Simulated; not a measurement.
# HfV2: further runs on the relaxed cell

The task here is to estimate one member of a computed series from the others.

Computed with an electronic-structure code (DFT PBE, scalar-relativistic, plane waves, PAW, unless a step's input says otherwise).

1 further run of the same task is left out (set aside as unsound or not needed).

### The system as given

The structure is cubic, space group Fd-3m (No. 227). The conventional cell has a = 7.318 Å, b = 7.318 Å, c = 7.318 Å, α = 90.00°, β = 90.00°, γ = 90.00°. Around Hf (site symmetry -43m) lie 12 V at 3.03 Å and 4 Hf at 3.17 Å. Around V (site symmetry -3m) lie 6 V at 2.59 Å.

As a file:

```
Hf V
1.0
     0.00000    3.65918    3.65918
     3.65918    0.00000    3.65918
     3.65918    3.65918    0.00000
Hf V
2 4
Direct
  0.00000 0.00000 0.00000
  0.25000 0.25000 0.25000
  0.62500 0.62500 0.62500
  0.12500 0.62500 0.62500
  0.62500 0.62500 0.12500
  0.62500 0.12500 0.62500
```

It is the result of an earlier relaxation at this level (volume 16.33 Å³/atom; gap on the mesh: none (metal)).

The first run:

input.yaml

```yaml
crystal:
  lattice:
    - [0.0, 3.6591825577, 3.6591825577]
    - [3.6591825577, 0.0, 3.6591825577]
    - [3.6591825577, 3.6591825577, 0.0]
  atoms:
    - { symbol: Hf, position: [0.0, 0.0, 0.0] }
    - { symbol: Hf, position: [0.25, 0.25, 0.25] }
    - { symbol: V, position: [0.625, 0.625, 0.625] }
    - { symbol: V, position: [0.125, 0.625, 0.625] }
    - { symbol: V, position: [0.625, 0.625, 0.125] }
    - { symbol: V, position: [0.625, 0.125, 0.625] }
basis:
  ecutwfc: 420
kpoints:
  mp_grid: { grid: [8, 8, 8] }
hamiltonian:
  xc: pbesol
scf:
  occupations: { method: gaussian, width: 0.1 }
output:
  forces: true
  stress: true
  eigenvalues: true
  write_density: true
  write_potential: true
  elf: true
  volumetric_format: npy
relax:
  adjacent_minimum: "off"
  f_tol: 0.005
  max_steps: 50
  cell: { stress_tol: 0.05 }
```

Started as:

```sh
$ dft run input.yaml --threads 2 --pin off --max-ram 5120MiB --backend cpu --events-out ev --progress --plain --runs-dir out
```

Steps of the session up to this table: The cell under PBEsol; The cell under PBE+D3(BJ); The cell under LDA; The cell under r2SCAN.

One table of the session follows, with a row left open; its other results are not shown here.


```
functional  a (Å)  b (Å)  c (Å)  volume (Å³/atom)
       PBE  5.175  5.175  5.175             16.33
    PBEsol  5.104  5.104  5.104             15.67
PBE+D3(BJ)  5.104  5.104  5.104             15.67
       LDA      ?      ?      ?                 ?
    r2SCAN  5.155  5.155  5.155             16.14
```

Estimate the missing values for LDA.

The run gave: a (Å): 5.045; b (Å): 5.045; c (Å): 5.045; volume (Å³/atom): 15.13. In the column «a (Å)» it is the lowest.

The volumes rise in the order LDA, PBE+D3(BJ), PBEsol, r2SCAN, PBE, over 7.9 %. PBE comes nearest to the reported cell (-3.7 %). Spin-orbit coupling is left out for Hf.

Wall times with 6 atoms in the input, where recorded: LDA cell relaxation, 26 s; PBE+D3(BJ) cell relaxation, 27 s; PBEsol cell relaxation, 27 s; PBE cell relaxation, 28 s; r2SCAN cell relaxation, 40 s. They ran on 2 threads of Arm Neoverse V2. Each time covers all that its run computed. The hosts were shared with other jobs. The program was a development build.
